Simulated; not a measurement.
# La2S3: field gradients as cell or settings change, part 3 of 4

More tests of how the quadrupolar parameters of La2S3 respond to changes of cell, atoms or settings. The cell is a structure deposited in the COD. Its positions were relaxed in an earlier run. Planned: a check of grid; a check of dr2_threshold with preconditioner; a check of grid with shift; z stretched by +4 %.

DFT, r2SCAN, plane-wave PAW, default files, scalar-relativistic, as far as a step names no other. Earlier steps stand in the parts before.

### 4 Trying other settings (kpoints.mp_grid.grid = [4, 6, 2], kpoints.mp_grid.shift = [0.5, 0.5, 0.5])

Contents of input.yaml:

```yaml
crystal:
  lattice:
    - [7.66, 0.0, 0.0]
    - [0.0, 4.22, 0.0]
    - [0.0, 0.0, 15.95]
  atoms:
    - { symbol: La, position: [0.1476867214, 0.25, 0.204904798] }
    - { symbol: La, position: [0.3523132786, 0.75, 0.704904798] }
    - { symbol: La, position: [0.6476867214, 0.25, 0.295095202] }
    - { symbol: La, position: [0.8523132786, 0.75, 0.795095202] }
    - { symbol: La, position: [0.7639390264, 0.25, 0.5441042768] }
    - { symbol: La, position: [0.7360609736, 0.75, 0.0441042768] }
    - { symbol: La, position: [0.2639390264, 0.25, 0.9558957232] }
    - { symbol: La, position: [0.2360609736, 0.75, 0.4558957232] }
    - { symbol: S, position: [0.013816294, 0.25, 0.3907715069] }
    - { symbol: S, position: [0.486183706, 0.75, 0.8907715069] }
    - { symbol: S, position: [0.513816294, 0.25, 0.1092284931] }
    - { symbol: S, position: [0.986183706, 0.75, 0.6092284931] }
    - { symbol: S, position: [0.1463492569, 0.25, 0.7801531201] }
    - { symbol: S, position: [0.3536507431, 0.75, 0.2801531201] }
    - { symbol: S, position: [0.6463492569, 0.25, 0.7198468799] }
    - { symbol: S, position: [0.8536507431, 0.75, 0.2198468799] }
    - { symbol: S, position: [0.3708047823, 0.25, 0.5668171992] }
    - { symbol: S, position: [0.1291952176, 0.75, 0.0668171992] }
    - { symbol: S, position: [0.8708047824, 0.25, 0.9331828008] }
    - { symbol: S, position: [0.6291952176, 0.75, 0.4331828008] }
kpoints:
  mp_grid: { grid: [4, 6, 2], shift: [0.5, 0.5, 0.5] }
scf:
  occupations: { method: fermi_dirac, width: 0.02 }
hamiltonian:
  xc: r2scan
  pseudopotentials: { kind: paw }
output:
  forces: true
  stress: true
  populations: true
  efg:
    quadrupole_moments_barn: { La: 0.206, S: -0.0694 }
    contact_densities: true
```

On the command line:

```sh
dft run input.yaml --threads 4 --pin off --max-ram 8192MiB --backend cpu --events-out ev --progress --plain --runs-dir out
```

Log:

```text
Warning: RAYON_NUM_THREADS=4 ignored (pool sized by the plan → 4); use --threads N
La: projections on atomic orbitals take those of the free atom [Kr 4d10] 4f0 5s2 5p6 5d1 6s2, of charge +0.00 (hamiltonian.pseudopotentials.projection_atoms); the dataset's partial waves leave at most 1.9e-5 of an orbital's norm unspanned inside its sphere
La: output.efg is read without spin–orbit coupling, which moves field gradients at and beside such atoms by some per cent and up to a factor of two; PAW files take it under magnetization.noncollinear and magnetization.spin_orbit
Engine: dft, x86_64-unknown-linux-gnu
Pseudopotentials: kind: paw
Pseudopotential: La, paw, valence charge 11, recommended cutoff 500 eV (meta_gga), La.paw
Pseudopotential: S, paw, valence charge 6, recommended cutoff 500 eV (meta_gga), S.paw
Functional definition: r2SCAN
  parameter k0 = 0.174
  parameter k1 = 0.065
  parameter a1 = 4.9479
  exchange = r2scan_x(k0 = k0, k1 = k1, a1 = a1)
  correlation = r2scan_c
Crystal: 20 atoms, lattice volume = 515.587 Å³
Basis set: ecut = 500 eV, 13059 PW (Γ), exchange–correlation on 240×128×480 points (64 copies of the dense FFT grid, shifted against one another)
Bands: 100, of which v1, the nominal top of the filled ones, is band 80 counted from 1 (79 counted from 0)
Symmetry: 8 space group operations
Space group: Pnma (ITA 62), of the structure as read, at distance tolerance 8.0e-5 Å
k-points: 6 of 48
Non-local potential: La, projectors of the file, l = 0: 3, l = 1: 2, l = 2: 2, l = 3: 3
Non-local potential: S, projectors of the file, l = 0: 2, l = 1: 2, l = 2: 2
PAW form: soft (Blöchl's): semilocal exchange-correlation on the pseudo side does not see the compensation charge
PAW frozen core: La, regenerated for the run's functional (the file was generated under x = pbe(κ = 0.804, μ = 0.2195149727645171), c = pbe(β = 0.06672455060314922))
PAW frozen core: S, regenerated for the run's functional (the file was generated under x = pbe(κ = 0.804, μ = 0.2195149727645171), c = pbe(β = 0.06672455060314922))
PAW one-centre angular grid: La, 974 points (default); XC on 160 Gauss nodes
PAW one-centre angular grid: S, 302 points (default); XC on 160 Gauss nodes
Initial density: superposition of atomic densities (neutral atoms: chi_scale 0, normalization atom), corrected by the library's trained network
Initial wavefunctions: pseudopotential atomic-orbital guess
Functional: x = r2scan, c = r2scan; τ floored in thin density (d = 2e-4 eV/Å³)
SCF iter   1: F=—  HF=-61037.227883 eV  |F-HF|=—  |Δ(HF+E_count)|=         —  Δρ=8.44e-3  dr2=5.83e-1  dr2_τ=9.22e-2  ethr=1.77e-3  ⟨swp⟩=8.0  Hψ=2933  notcnv=0  defer=13
preconditioner: auto → Resta (q_TF=auto, 2.245 Å⁻¹)  ε∞=3.9  [insulator: Δε(μ)=1.832 eV  Ē_g=11.525 eV  σ=0.020 eV  W_gap=1.00  n_scr=96 (ndim 8)  ℏωp=19.6 eV  f_vac=0.001  D(μ)=0.00/eV (n_scr^D=0)  ε∞_Penn≈3.9]
SCF iter   2: F=—  HF=-61037.493853 eV  |F-HF|=—  |Δ(HF+E_count)|=   2.66e-1  Δρ=3.85e-3  dr2=8.83e-2  dr2_τ=5.16e-3  ethr=3.64e-4  ⟨swp⟩=5.2  Hψ=1263  notcnv=0  defer=87
SCF iter   3: F=—  HF=-61037.485744 eV  |F-HF|=—  |Δ(HF+E_count)|=   8.11e-3  Δρ=1.11e-3  dr2=4.42e-3  dr2_τ=1.75e-4  ethr=5.52e-5  ⟨swp⟩=5.7  Hψ=1112  notcnv=0  defer=87
SCF iter   4: F=—  HF=-61037.487343 eV  |F-HF|=—  |Δ(HF+E_count)|=   1.60e-3  Δρ=2.69e-4  dr2=6.41e-4  dr2_τ=2.09e-5  ethr=2.76e-6  ⟨swp⟩=3.2  Hψ=1047  notcnv=0  defer=87
SCF iter   5: F=—  HF=-61037.487300 eV  |F-HF|=—  |Δ(HF+E_count)|=   4.25e-5  Δρ=9.06e-5  dr2=6.81e-5  dr2_τ=9.88e-7  ethr=4.01e-7  ⟨swp⟩=2.0  Hψ=734  notcnv=0  defer=87
SCF iter   6: F=—  HF=-61037.487319 eV  |F-HF|=—  |Δ(HF+E_count)|=   1.87e-5  Δρ=2.63e-5  dr2=6.45e-6  dr2_τ=3.00e-7  ethr=4.25e-8  ⟨swp⟩=3.0  Hψ=1080  notcnv=0  defer=87
SCF iter   7: F=—  HF=-61037.487318 eV  |F-HF|=—  |Δ(HF+E_count)|=   8.34e-7  Δρ=9.14e-6  dr2=6.27e-7  dr2_τ=1.42e-8  ethr=4.03e-9  ⟨swp⟩=2.0  Hψ=736  notcnv=0  defer=87
SCF iter   8: F=-61037.487318 eV  HF=-61037.487318 eV  |F-HF|=4.91e-9  |Δ(HF+E_count)|=   3.68e-8  Δρ=2.18e-6  dr2=3.32e-8  dr2_τ=1.15e-9  ethr=6.25e-11  ⟨swp⟩=21.2  Hψ=4056  notcnv=0
SCF 1 converged in 8 iterations: F = -61037.487318 eV  dr2 = 3.32e-8
SCF converged after 8 iterations
Free energy (F): -61037.487318 eV
Harris-Foulkes:  -61037.487318 eV  (|F-HF|=4.91e-9)
Internal energy: -61037.487318 eV  (E = F + TS)
E sigma→0 (E₀):  -61037.487318 eV
Fermi energy:    8.744316 eV
--- Per-component energies (eV) ---
  E_band       = -418.248670
  E_kinetic    = 2807.458792
  E_local      = -3891.679822  (includes V_loc(G=0)·N_el)
  E_nonlocal   = 1094.738944
  E_hartree    = 1224.194362
  E_xc         = -2165.661521
  E_vxc        = -2423.382959  (∫ρ·V_xc dr)
  E_paw        = -50819.667944  (= ΣΔE_a)
  E_vpaw       = -570.381199  (= ΣTr[D̂ρ^β])
  E_aug_tail   = 0.000012  (compensation charges beyond the density's cutoff)
  E_vtau       = 116.605954  (kinetic-family band-sum trace: ∫τ·v_τ [+ j·A + Jᵃ·Aᵃ] dr)
  E_ewald      = -9286.101041
  E_core_change = -0.769102  (= ΣΔE_core)
  E_smearing   = -0.000000  (= −TS)
  E_closure    = -0.000000  (closes the sum)
  Σ components = -61037.487318   (vs F -61037.487318, Δ=0.00e0)
--- Forces (eV/Å), atoms counted from 1 ---
  atom   1  La     0.00145065     0.00000000    -0.00349442
  atom   2  La    -0.00145065     0.00000000    -0.00349442
  atom   3  La     0.00145065     0.00000000     0.00349442
  atom   4  La    -0.00145065     0.00000000     0.00349442
  atom   5  La     0.00065812     0.00000000     0.00001574
  atom   6  La    -0.00065812     0.00000000     0.00001574
  atom   7  La     0.00065812     0.00000000    -0.00001574
  atom   8  La    -0.00065812     0.00000000    -0.00001574
  atom   9  S     -0.00179847     0.00000000    -0.00289349
  atom  10  S      0.00179847    -0.00000000    -0.00289349
  atom  11  S     -0.00179847     0.00000000     0.00289349
  atom  12  S      0.00179847    -0.00000000     0.00289349
  atom  13  S     -0.00024366     0.00000000     0.00039883
  atom  14  S      0.00024366    -0.00000000     0.00039883
  atom  15  S     -0.00024366     0.00000000    -0.00039883
  atom  16  S      0.00024366    -0.00000000    -0.00039883
  atom  17  S      0.00128583    -0.00000000     0.00393506
  atom  18  S     -0.00128583    -0.00000000     0.00393506
  atom  19  S      0.00128583    -0.00000000    -0.00393506
  atom  20  S     -0.00128583    -0.00000000    -0.00393506
  max |Σ_I F_I| component: 7.16e-18 eV/Å
--- Stress (GPa, compression-positive) ---
       -1.200039       0.000000       0.000000
        0.000000      -2.145701       0.000000
        0.000000       0.000000      -1.076971
  P = ⅓ Tr σ = -1.4742 GPa (-14.742 kbar)
--- PAW observables at the nuclei: V_zz in 10²¹ V/m², potentials from the cell's mean, atoms counted from 1 ---
  atom   1  La V_zz =    -7.578335   η = 0.4815   by run symmetry: allowed   C_q = -37.7481 MHz
            electrostatic potential = -9872.164764 V   contact ρ = 2245794.215882 e/Å³
  atom   2  La V_zz =    -7.578335   η = 0.4815   by run symmetry: allowed   C_q = -37.7481 MHz
            electrostatic potential = -9872.164764 V   contact ρ = 2245794.215882 e/Å³
  atom   3  La V_zz =    -7.578335   η = 0.4815   by run symmetry: allowed   C_q = -37.7481 MHz
            electrostatic potential = -9872.164764 V   contact ρ = 2245794.215882 e/Å³
  atom   4  La V_zz =    -7.578335   η = 0.4815   by run symmetry: allowed   C_q = -37.7481 MHz
            electrostatic potential = -9872.164764 V   contact ρ = 2245794.215882 e/Å³
  atom   5  La V_zz =    -4.950192   η = 0.4267   by run symmetry: allowed   C_q = -24.6572 MHz
            electrostatic potential = -9872.719972 V   contact ρ = 2245798.572318 e/Å³
  atom   6  La V_zz =    -4.950192   η = 0.4267   by run symmetry: allowed   C_q = -24.6572 MHz
            electrostatic potential = -9872.719972 V   contact ρ = 2245798.572318 e/Å³
  atom   7  La V_zz =    -4.950192   η = 0.4267   by run symmetry: allowed   C_q = -24.6572 MHz
            electrostatic potential = -9872.719972 V   contact ρ = 2245798.572318 e/Å³
  atom   8  La V_zz =    -4.950192   η = 0.4267   by run symmetry: allowed   C_q = -24.6572 MHz
            electrostatic potential = -9872.719972 V   contact ρ = 2245798.572318 e/Å³
  atom   9  S  V_zz =    -3.725333   η = 0.2027   by run symmetry: allowed   C_q = +6.2514 MHz
            electrostatic potential = -1636.568999 V   contact ρ = 19736.106771 e/Å³
  atom  10  S  V_zz =    -3.725333   η = 0.2027   by run symmetry: allowed   C_q = +6.2514 MHz
            electrostatic potential = -1636.568999 V   contact ρ = 19736.106771 e/Å³
  atom  11  S  V_zz =    -3.725333   η = 0.2027   by run symmetry: allowed   C_q = +6.2514 MHz
            electrostatic potential = -1636.568999 V   contact ρ = 19736.106771 e/Å³
  atom  12  S  V_zz =    -3.725333   η = 0.2027   by run symmetry: allowed   C_q = +6.2514 MHz
            electrostatic potential = -1636.568999 V   contact ρ = 19736.106771 e/Å³
  atom  13  S  V_zz =    +3.385451   η = 0.7613   by run symmetry: allowed   C_q = -5.6811 MHz
            electrostatic potential = -1636.299113 V   contact ρ = 19736.092238 e/Å³
  atom  14  S  V_zz =    +3.385451   η = 0.7613   by run symmetry: allowed   C_q = -5.6811 MHz
            electrostatic potential = -1636.299113 V   contact ρ = 19736.092238 e/Å³
  atom  15  S  V_zz =    +3.385451   η = 0.7613   by run symmetry: allowed   C_q = -5.6811 MHz
            electrostatic potential = -1636.299113 V   contact ρ = 19736.092238 e/Å³
  atom  16  S  V_zz =    +3.385451   η = 0.7613   by run symmetry: allowed   C_q = -5.6811 MHz
            electrostatic potential = -1636.299113 V   contact ρ = 19736.092238 e/Å³
  atom  17  S  V_zz =    -2.324001   η = 0.9763   by run symmetry: allowed   C_q = +3.8999 MHz
            electrostatic potential = -1636.476391 V   contact ρ = 19736.178985 e/Å³
  atom  18  S  V_zz =    -2.324001   η = 0.9763   by run symmetry: allowed   C_q = +3.8999 MHz
            electrostatic potential = -1636.476391 V   contact ρ = 19736.178985 e/Å³
  atom  19  S  V_zz =    -2.324001   η = 0.9763   by run symmetry: allowed   C_q = +3.8999 MHz
            electrostatic potential = -1636.476391 V   contact ρ = 19736.178985 e/Å³
  atom  20  S  V_zz =    -2.324001   η = 0.9763   by run symmetry: allowed   C_q = +3.8999 MHz
            electrostatic potential = -1636.476391 V   contact ρ = 19736.178985 e/Å³
--- Band table (eV; the first three rows and the last of 6) ---
  k-point 0: bands = ["-24.9309", "-24.9305", "-24.9052", "-24.9051", "-24.4972", "-24.4969", "-24.4827", "-24.4826", "-8.6896", "-8.6826", "-8.4730", "-8.4164", "-8.3909", "-8.3418", "-8.1667", "-8.1418", "-8.1183", "-8.1052", "-8.0872", "-8.0460", "-8.0318", "-8.0261", "-7.9613", "-7.8970", "-7.8621", "-7.8490", "-7.7755", "-7.7700", "-7.7495", "-7.7423", "-7.7233", "-7.7205", "-4.1679", "-3.9338", "-3.5716", "-3.3888", "-3.3177", "-3.2641", "-3.2306", "-3.2026", "-3.0803", "-2.9761", "-2.8671", "-2.8307", "4.4388", "4.4995", "4.8358", "5.0302", "5.2134", "5.3521", "5.3570", "5.3989", "5.4615", "5.5565", "5.6475", "5.7295", "5.7606", "5.8928", "5.9552", "6.0202", "6.1736", "6.1823", "6.2380", "6.2703", "6.3090", "6.3952", "6.4976", "6.6703", "6.7942", "6.8624", "6.8829", "7.0161", "7.0738", "7.1963", "7.2388", "7.3362", "7.4641", "7.6808", "7.7339", "7.8884", "9.5924", "9.9597", "10.4250", "10.7421", "10.8008", "10.8789", "10.9851", "11.0100", "11.1261", "11.1360", "11.1522", "11.1941", "11.2663", "11.2681", "11.2895", "11.2956", "11.3230", "11.3421", "11.3626", "11.3675"]
  k-point 1: bands = ["-24.9219", "-24.9217", "-24.8972", "-24.8971", "-24.4864", "-24.4863", "-24.4758", "-24.4757", "-8.5816", "-8.5735", "-8.4449", "-8.4424", "-8.3612", "-8.3515", "-8.3329", "-8.3164", "-8.2256", "-8.2180", "-8.1047", "-8.0910", "-8.0233", "-8.0142", "-7.9983", "-7.9741", "-7.9361", "-7.9252", "-7.8693", "-7.8487", "-7.8352", "-7.8048", "-7.7400", "-7.7394", "-3.7494", "-3.6548", "-3.5083", "-3.4959", "-3.2818", "-3.2447", "-3.2377", "-3.2232", "-3.0733", "-3.0432", "-3.0210", "-3.0137", "4.7977", "4.8410", "4.9071", "4.9797", "5.1022", "5.1678", "5.2414", "5.3374", "5.3923", "5.4703", "5.5631", "5.6310", "5.6818", "5.7765", "5.9485", "6.0443", "6.1511", "6.1915", "6.2375", "6.2616", "6.3637", "6.4378", "6.5282", "6.6326", "6.7258", "6.7741", "6.8035", "6.8513", "7.0045", "7.0958", "7.2408", "7.2704", "7.3757", "7.5351", "7.5882", "7.6317", "10.2244", "10.3795", "10.6465", "10.8316", "10.9277", "10.9592", "11.0271", "11.0612", "11.1086", "11.1347", "11.1588", "11.1701", "11.2406", "11.2568", "11.2699", "11.2986", "11.3229", "11.3376", "11.3423", "11.3661"]
  k-point 2: bands = ["-24.9128", "-24.9128", "-24.8891", "-24.8891", "-24.4742", "-24.4742", "-24.4703", "-24.4703", "-8.6694", "-8.6649", "-8.4684", "-8.4548", "-8.4271", "-8.4034", "-8.3178", "-8.3085", "-8.2752", "-8.2695", "-8.1911", "-8.1746", "-8.1265", "-8.0937", "-8.0680", "-8.0637", "-7.8780", "-7.8682", "-7.8405", "-7.8273", "-7.8187", "-7.7946", "-7.7677", "-7.7627", "-3.7914", "-3.7662", "-3.4776", "-3.4079", "-3.3558", "-3.3222", "-3.2410", "-3.2155", "-3.0313", "-2.9705", "-2.9441", "-2.9044", "4.6501", "4.6851", "4.8401", "4.9196", "5.0076", "5.0976", "5.1890", "5.2758", "5.3954", "5.4442", "5.6090", "5.6453", "5.7056", "5.8364", "5.9594", "6.0505", "6.1480", "6.2105", "6.3065", "6.3888", "6.4793", "6.5245", "6.5453", "6.6052", "6.6485", "6.7663", "6.8311", "6.8604", "6.9820", "7.0857", "7.1680", "7.2004", "7.2144", "7.2870", "7.4103", "7.4744", "10.6617", "10.6879", "10.7500", "10.8347", "10.9910", "11.0132", "11.1214", "11.1546", "11.1837", "11.1982", "11.2132", "11.2182", "11.2557", "11.2801", "11.3176", "11.3235", "11.3509", "11.3736", "11.3819", "11.3823"]
  k-point 5: bands = ["-24.9059", "-24.9058", "-24.8961", "-24.8960", "-24.4733", "-24.4733", "-24.4712", "-24.4712", "-8.6075", "-8.6034", "-8.5168", "-8.5083", "-8.4211", "-8.4017", "-8.3517", "-8.3350", "-8.2380", "-8.2359", "-8.1931", "-8.1710", "-8.1619", "-8.1287", "-8.1172", "-8.1110", "-7.8450", "-7.8375", "-7.8295", "-7.8141", "-7.7914", "-7.7893", "-7.7638", "-7.7625", "-3.6943", "-3.6647", "-3.5844", "-3.5261", "-3.3543", "-3.3278", "-3.2797", "-3.2578", "-2.9773", "-2.9193", "-2.9072", "-2.9045", "4.6709", "4.7399", "4.7815", "4.8715", "4.9897", "5.0491", "5.2172", "5.2636", "5.3151", "5.3440", "5.4250", "5.5784", "5.6217", "5.8051", "5.8973", "5.9994", "6.1405", "6.2482", "6.2623", "6.2954", "6.4478", "6.5089", "6.5445", "6.6625", "6.7076", "6.7680", "6.8512", "6.9166", "6.9920", "7.0902", "7.1134", "7.1767", "7.4107", "7.4401", "7.6824", "7.6995", "10.5010", "10.5193", "10.6524", "10.7138", "11.0928", "11.1154", "11.1537", "11.1794", "11.2331", "11.2400", "11.2549", "11.2694", "11.2979", "11.2983", "11.3252", "11.3321", "11.3455", "11.3568", "11.3683", "11.3771"]
--- Löwdin populations: 20 sites ---
  site symbol       q [e]
     0     La     10.3214
     1     La     10.3214
     2     La     10.3214
     3     La     10.3214
     4     La     10.3623
     5     La     10.3623
     6     La     10.3623
     7     La     10.3623
     8      S      6.4374
     9      S      6.4374
    10      S      6.4374
    11      S      6.4374
    12      S      6.3722
    13      S      6.3722
    14      S      6.3722
    15      S      6.3722
    16      S      6.4113
    17      S      6.4113
    18      S      6.4113
    19      S      6.4113
  spilling = 0.002385 (of n_electrons = 160.000000)
```

Run time: 17 s. Hardware: 4 threads of an x86-64 CPU, shared host; peak memory 2.8 GiB.

State: gap on the mesh 1.70 eV, largest force 0.004 eV/Å, pressure -1.5 GPa.

Against step 1 (V_zz in 10²¹ V/m²):

```tsv
site	atoms	V_zz, r2SCAN relaxed	V_zz, new settings	η, r2SCAN relaxed	η, new settings
La1	1, 2, 3, …	-7.59	-7.58	0.48	0.48
La5	5, 6, 7, …	-4.95	-4.95	0.43	0.43
S9	9, 10, 11, …	-3.73	-3.73	0.20	0.20
S13	13, 14, 15, …	3.38	3.39	0.76	0.76
S17	17, 18, 19, …	-2.32	-2.32	0.97	0.98
```

The sizes of the gradients above 0.15 moved by 0.1 % in the median, 0.1 % at the site that moves most (small gradients counted from 0.15; S9, -3.731 to -3.725). The free energy stayed within 0.1 meV/atom.

[end of part 3 of 4]
